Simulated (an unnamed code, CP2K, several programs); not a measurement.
Energy against volume for a 4-atom cell of CaGaSiH started from a crystallographic database with hydrogen sites as listed, at fixed shape and fractional coordinates, computed by several methods (PBE and r2SCAN, where shown, with plane waves in the unnamed code); the cell shown is that of r2SCAN. With free coordinates or axes held, a curve is too stiff, and on another method's shape its minimum isn't the method's own volume. Space group P3m1 (No. 156), trigonal; conventional cell a = 4.068 Å, c = 4.751 Å, 17.02 Å³ an atom. No spin polarisation and no zero-point or thermal motion. Energies count from each curve's lowest point; fits are third-order Birch-Murnaghan.

```
CELL_PARAMETERS angstrom
4.06798 0.00000 0.00000
-2.03399 3.52297 0.00000
0.00000 0.00000 4.75086
ATOMIC_POSITIONS crystal
Ca 0.33333 0.66667 0.99974
Ga 0.00000 0.00000 0.55697
Si 0.66667 0.33333 0.43751
H 0.00000 0.00000 0.92128
```

Question: PBE, on the shape of its own relaxed cell, gives

| V (Å³/atom) | E (meV/atom) |
| --- | --- |
| 16.222 | 13.36 |
| 16.740 | 3.15 |
| 17.258 | 0.00 |
| 17.776 | 2.87 |
| 18.293 | 10.91 |

What equilibrium volume and bulk modulus follow?

Answer: V₀ = 17.26 Å³ an atom and B₀ = 62 GPa.

PBE/DZVP (CP2K), on the shape of the cell shown:
```
V (Å³/atom)  E (meV/atom)
     14.979         83.82
     16.000         24.76
     17.022          0.00
     18.043          3.35
     19.064         25.47
```
V₀ = 17.41 Å³ an atom and B₀ = 63 GPa.

light PBE (260 eV, its own mesh), on the shape of the cell shown:
```tsv
V (Å³/atom)	E (meV/atom)
15.660	46.59
16.341	19.22
17.022	0.00
17.702	0.05
18.383	7.48
19.064	25.40
```
The points scatter about a smooth fit, as a low cutoff and a light mesh can make them, so no fit is quoted.

PBE/SZV (CP2K), on the shape of the cell shown:

| V (Å³/atom) | E (meV/atom) |
| --- | --- |
| 14.979 | 215.25 |
| 16.000 | 101.88 |
| 17.022 | 34.71 |
| 18.043 | 4.61 |
| 19.064 | 0.00 |

The lowest point is an end point, so the minimum isn't bracketed.

r2SCAN, on the shape of its own relaxed cell:
```csv
V (Å³/atom),E (meV/atom)
16.000,14.32
16.511,3.37
17.022,0.00
17.532,3.16
18.043,11.89
```
V₀ = 17.02 Å³ an atom and B₀ = 68 GPa.

Wall time of the runs with 4 atoms in the input, where recorded: PBE single point in the unnamed code (11 runs), 0.59 to 1.7 s each; r2SCAN single point in the unnamed code (5 runs), 4 to 4.2 s each. They ran on 2 threads of Arm Neoverse V2. Each time covers all that its run computed. The hosts were shared with other jobs. The unnamed code was a development build.
